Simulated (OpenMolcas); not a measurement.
# Au⁴⁺ among point charges: CASSCF and CASPT2 levels and susceptibility, part 2 of 2

How does a field of 6 point charges split the states of Au⁴⁺, and what χT follows?

OpenMolcas 26.06; ANO-RCC-VDZP, DKH2, active space 7 electrons in 5 orbitals (5d), orbitals: per spin and parity. Surroundings: 6 point charges of -1.7 e arranged as an octahedron (Oh), 2.24 Å from the ion.

### Step 6. CASPT2: IPEA 0.25, imaginary shift 0.1 (closed shells correlated: 5s 5p)

Contents of a.inp:

```
>>> COPY JOB001 $Project.JobIph
&CASPT2
Multistate=10 1 2 3 4 5 6 7 8 9 10
NoMult
Frozen=14 16
IPEA=0.25
Imaginary=0.1
MaxIter=60
WThr=0.0 0.3 0.05
PrWF=0.5
NoMix
>>> COPY JOB002 $Project.JobIph
&CASPT2
Multistate=40 1 2 3 4 5 6 7 8 9 10 11 12 13 14 15 16 17 18 19 20 21 22
23 24 25 26 27 28 29 30 31 32 33 34 35 36 37 38 39 40
NoMult
Frozen=14 16
IPEA=0.25
Imaginary=0.1
MaxIter=60
WThr=0.0 0.3 0.05
PrWF=0.5
NoMix
```

The log of the run:

```text
Orbital specifications:
      -----------------------

      Symmetry species                           1   2
                                                ag  au
      Frozen orbitals                           14  16
      Inactive orbitals                          1   3
      Active orbitals                            5   0
      Secondary orbitals                         7  13
      Deleted orbitals                           0   0
      Number of basis functions                 27  32
Type of calculation                        SS-CASPT2
      Fock operator                              state-specific
      IPEA shift                                 0.25
      Real shift                                 0.00
      Imaginary shift                            0.10
      The input orbitals will be transformed to quasi-canonical
Reference energy:      -18999.4946896492
      E2 (Non-variational):      -0.2061987144
      Shift correction:          -0.0000975297
      E2 (Variational):          -0.2062962441
      Total energy:          -18999.7009858933
      Residual norm:              0.0000003569
      Reference weight:           0.95928
      Contributions to the CASPT2 correlation energy
      Active & Virtual Only:         -0.0909143064
      One Inactive Excited:          -0.0871702276
      Two Inactive Excited:          -0.0281141804
Reference energy:      -18999.4946896492
      E2 (Non-variational):      -0.2061054675
      Shift correction:          -0.0000970591
      E2 (Variational):          -0.2062025267
      Total energy:          -18999.7008921759
      Residual norm:              0.0000003504
      Reference weight:           0.95934
      Contributions to the CASPT2 correlation energy
      Active & Virtual Only:         -0.0908347989
      One Inactive Excited:          -0.0871669818
      Two Inactive Excited:          -0.0281036868
::    CASPT2 Root  1     Total energy: -18999.70098589
::    CASPT2 Root  2     Total energy: -18999.70089218
::    CASPT2 Root  3     Total energy: -18999.70117992
::    CASPT2 Root  4     Total energy: -18999.68451423
::    CASPT2 Root  5     Total energy: -18999.68408748
::    CASPT2 Root  6     Total energy: -18999.68466270
::    CASPT2 Root  7     Total energy: -18999.66394137
::    CASPT2 Root  8     Total energy: -18999.62982627
::    CASPT2 Root  9     Total energy: -18999.62981372
::    CASPT2 Root 10     Total energy: -18999.62944741
Orbital specifications:
      -----------------------

      Symmetry species                           1   2
                                                ag  au
      Frozen orbitals                           14  16
      Inactive orbitals                          1   3
      Active orbitals                            5   0
      Secondary orbitals                         7  13
      Deleted orbitals                           0   0
      Number of basis functions                 27  32
Type of calculation                        SS-CASPT2
      Fock operator                              state-specific
      IPEA shift                                 0.25
      Real shift                                 0.00
      Imaginary shift                            0.10
      The input orbitals will be transformed to quasi-canonical
Reference energy:      -18999.4277283721
      E2 (Non-variational):      -0.2103724795
      Shift correction:          -0.0000974223
      E2 (Variational):          -0.2104699018
      Total energy:          -18999.6381982739
      Residual norm:              0.0000001672
      Reference weight:           0.95871
      Contributions to the CASPT2 correlation energy
      Active & Virtual Only:         -0.0928912835
      One Inactive Excited:          -0.0883011429
      Two Inactive Excited:          -0.0291800532
Reference energy:      -18999.4277283721
      E2 (Non-variational):      -0.2103409797
      Shift correction:          -0.0000972604
      E2 (Variational):          -0.2104382401
      Total energy:          -18999.6381666121
      Residual norm:              0.0000001632
      Reference weight:           0.95873
      Contributions to the CASPT2 correlation energy
      Active & Virtual Only:         -0.0928881349
      One Inactive Excited:          -0.0882733181
      Two Inactive Excited:          -0.0291795267
::    CASPT2 Root  1     Total energy: -18999.63819827
::    CASPT2 Root  2     Total energy: -18999.63816661
::    CASPT2 Root  3     Total energy: -18999.62842782
::    CASPT2 Root  4     Total energy: -18999.62819737
::    CASPT2 Root  5     Total energy: -18999.62819750
::    CASPT2 Root  6     Total energy: -18999.62841225
::    CASPT2 Root  7     Total energy: -18999.62861861
::    CASPT2 Root  8     Total energy: -18999.62861608
::    CASPT2 Root  9     Total energy: -18999.61967378
::    CASPT2 Root 10     Total energy: -18999.61363026
::    CASPT2 Root 11     Total energy: -18999.61385334
::    CASPT2 Root 12     Total energy: -18999.61384922
::    CASPT2 Root 13     Total energy: -18999.59983508
::    CASPT2 Root 14     Total energy: -18999.59988338
::    CASPT2 Root 15     Total energy: -18999.59982204
::    CASPT2 Root 16     Total energy: -18999.60167004
::    CASPT2 Root 17     Total energy: -18999.60152618
::    CASPT2 Root 18     Total energy: -18999.60149414
::    CASPT2 Root 19     Total energy: -18999.59376929
::    CASPT2 Root 20     Total energy: -18999.59402183
::    CASPT2 Root 21     Total energy: -18999.58562771
::    CASPT2 Root 22     Total energy: -18999.58561326
::    CASPT2 Root 23     Total energy: -18999.58567919
::    CASPT2 Root 24     Total energy: -18999.58903310
::    CASPT2 Root 25     Total energy: -18999.58913523
::    CASPT2 Root 26     Total energy: -18999.58824643
::    CASPT2 Root 27     Total energy: -18999.58823483
::    CASPT2 Root 28     Total energy: -18999.58803706
::    CASPT2 Root 29     Total energy: -18999.54365417
::    CASPT2 Root 30     Total energy: -18999.54348892
```

Time for this run: 3.3 s (1 thread of Arm Neoverse V2, shared host).

SS-CASPT2: lowest energy less the reference's lowest, -0.2063 hartree; reference weights 0.953 to 0.960.

States without spin-orbit coupling:

| state | degeneracy | E (cm-1) | free-ion L (%) |
| --- | --- | --- | --- |
| 4T1 | 3 | 0 | F (99) |
| 4T2 | 3 | 3643 | F (100) |
| 4A2 | 1 | 8138 | F (100) |
| 2E | 2 | 13791 | G (65) |
| 4T1 | 3 | 15654 | P (99) |
| 2T2 | 3 | 15905 | G (91) |
| 2T1 | 3 | 15966 | G (78) |
| 2A1 | 1 | 17853 | G (100) |
| 2T1 | 3 | 19147 | P (68) |
| 2T2 | 3 | 21828 | H (76) |
| 2T1 | 3 | 22205 | H (85) |
| 2E | 2 | 23511 | H (76) |
| 2E | 2 | 24567 | D (76) |
| 2T2 | 3 | 24767 | D (77) |
| 2T1 | 3 | 25323 | H (63) |
| 2T2 | 3 | 34550 | F (98) |
| 2T1 | 3 | 34818 | F (97) |
| 2A2 | 1 | 35421 | F (100) |
| 2T2 | 3 | 53821 | D (98) |
| 2E | 2 | 53833 | D (100) |

With spin-orbit coupling:

```json
{"E (cm-1)": "0", "Degeneracy": "2", "Label": "Γ6", "2S+1": "4", "g": "4.86 4.86 4.86"}
{"E (cm-1)": "690", "Degeneracy": "4", "Label": "Γ8", "2S+1": "4", "g": ""}
{"E (cm-1)": "2310", "Degeneracy": "4", "Label": "Γ8", "2S+1": "4", "g": ""}
{"E (cm-1)": "12550", "Degeneracy": "4", "Label": "Γ8", "2S+1": "4", "g": ""}
{"E (cm-1)": "13470", "Degeneracy": "2", "Label": "Γ7", "2S+1": "4", "g": "1.70 1.70 1.70"}
{"E (cm-1)": "14600", "Degeneracy": "4", "Label": "Γ8", "2S+1": "4", "g": ""}
{"E (cm-1)": "14960", "Degeneracy": "2", "Label": "Γ6", "2S+1": "4", "g": "2.92 2.92 2.92"}
{"E (cm-1)": "15640", "Degeneracy": "2", "Label": "Γ7", "2S+1": "4", "g": "0.33 0.33 0.33"}
{"E (cm-1)": "16220", "Degeneracy": "4", "Label": "Γ8", "2S+1": "4", "g": ""}
{"E (cm-1)": "22810", "Degeneracy": "4", "Label": "Γ8", "2S+1": "4", "g": ""}
{"E (cm-1)": "23030", "Degeneracy": "2", "Label": "Γ7", "2S+1": "4", "g": "2.12 2.12 2.12"}
{"E (cm-1)": "23160", "Degeneracy": "4", "Label": "Γ8", "2S+1": "2", "g": ""}
{"E (cm-1)": "24630", "Degeneracy": "4", "Label": "Γ8", "2S+1": "2", "g": ""}
{"E (cm-1)": "25040", "Degeneracy": "4", "Label": "Γ8", "2S+1": "4", "g": ""}
{"E (cm-1)": "25380", "Degeneracy": "2", "Label": "Γ6", "2S+1": "2", "g": "3.54 3.54 3.54"}
{"E (cm-1)": "28190", "Degeneracy": "2", "Label": "Γ6", "2S+1": "4", "g": "2.09 2.09 2.09"}
{"E (cm-1)": "30600", "Degeneracy": "2", "Label": "Γ6", "2S+1": "2", "g": "3.36 3.36 3.36"}
{"E (cm-1)": "31580", "Degeneracy": "4", "Label": "Γ8", "2S+1": "2", "g": ""}
{"E (cm-1)": "31920", "Degeneracy": "2", "Label": "Γ7", "2S+1": "2", "g": "2.47 2.47 2.47"}
{"E (cm-1)": "32810", "Degeneracy": "4", "Label": "Γ8", "2S+1": "2", "g": ""}
{"E (cm-1)": "33210", "Degeneracy": "4", "Label": "Γ8", "2S+1": "2", "g": ""}
{"E (cm-1)": "33590", "Degeneracy": "2", "Label": "Γ7", "2S+1": "2", "g": "1.24 1.24 1.24"}
{"E (cm-1)": "34220", "Degeneracy": "2", "Label": "Γ6", "2S+1": "2", "g": "2.57 2.57 2.57"}
{"E (cm-1)": "39200", "Degeneracy": "4", "Label": "Γ8", "2S+1": "2", "g": ""}
```

Powder χT (cm³ K/mol): 2.22 at 2 K, 2.24 at 5 K, 2.27 at 10 K, 2.33 at 20 K, 2.50 at 50 K, 2.78 at 100 K, 3.06 at 150 K, 3.33 at 200 K, 3.58 at 250 K, 3.79 at 300 K.

A ligand-field fit to the states below 45000 cm-1 gives 10Dq = 4059 cm-1, B = 856 cm-1 and C = 3768 cm-1 (C/B = 4.40), with a deviation of 337 cm-1.

### Step 7. The methods side by side

A. CASSCF
B. SS-CASPT2, IPEA 0.25, imaginary shift 0.1 (closed shells correlated: 5s 5p)

| method | ground state | first state of that spin (cm-1) | first gap with spin-orbit (cm-1) | χT at 300 K |
| --- | --- | --- | --- | --- |
| A | 4T1 | 4T2 3439 | 642.1 | 3.88 |
| B | 4T1 | 4T2 3643 | 689.0 | 3.79 |

### Step 8. Results

This closing draws on all 2 parts.

| quantity | value |
| --- | --- |
| method | SS-CASPT2, IPEA 0.25, imaginary shift 0.1 (closed shells correlated: 5s 5p) |
| spin-free ground state | 4T1, 3-fold in its orbital part |
| first state of the same spin within the active space | 4T2 at 3640 cm⁻¹ |
| lowest level | 2-fold Γ6, g = 4.86, 4.86, 4.86 |
| next level | 689.0 cm⁻¹ |
| χT at 300 K | 3.79 cm³ K/mol |
| effective moment at 300 K | 5.50 μB |

Cost by method:

| method | time of its own steps | time with the reference |
| --- | --- | --- |
| A. CASSCF | 9.5 s | 9.5 s |
| B. SS-CASPT2, IPEA 0.25, imaginary shift 0.1, +5s 5p | 3.3 s | 13 s |

Times are of one thread on a shared host.

**Reading.** The spin-free ground state (4T1) comes to 99 % from free-ion F terms and keeps the highest spin of the shell. χT at 300 K is 3.79, against 1.88 cm³ K/mol for the spin alone, so orbital moment adds to it. An active space of the d shell alone favours high spin; real ions in strong fields can be low spin. A ligand-field fit to the states below 45000 cm-1 gives 10Dq = 4059 cm-1, B = 856 cm-1 and C = 3768 cm-1 (C/B = 4.40), with a deviation of 337 cm-1. CASPT2 does not keep the components of a term degenerate, and the means are used. The field of point charges can differ much from that of real complexes. With metal d orbitals alone active, the gaps between spin states are rough; where two lie within a few thousand cm-1, their order is open. This is an electrostatic model: the charges have no orbitals.
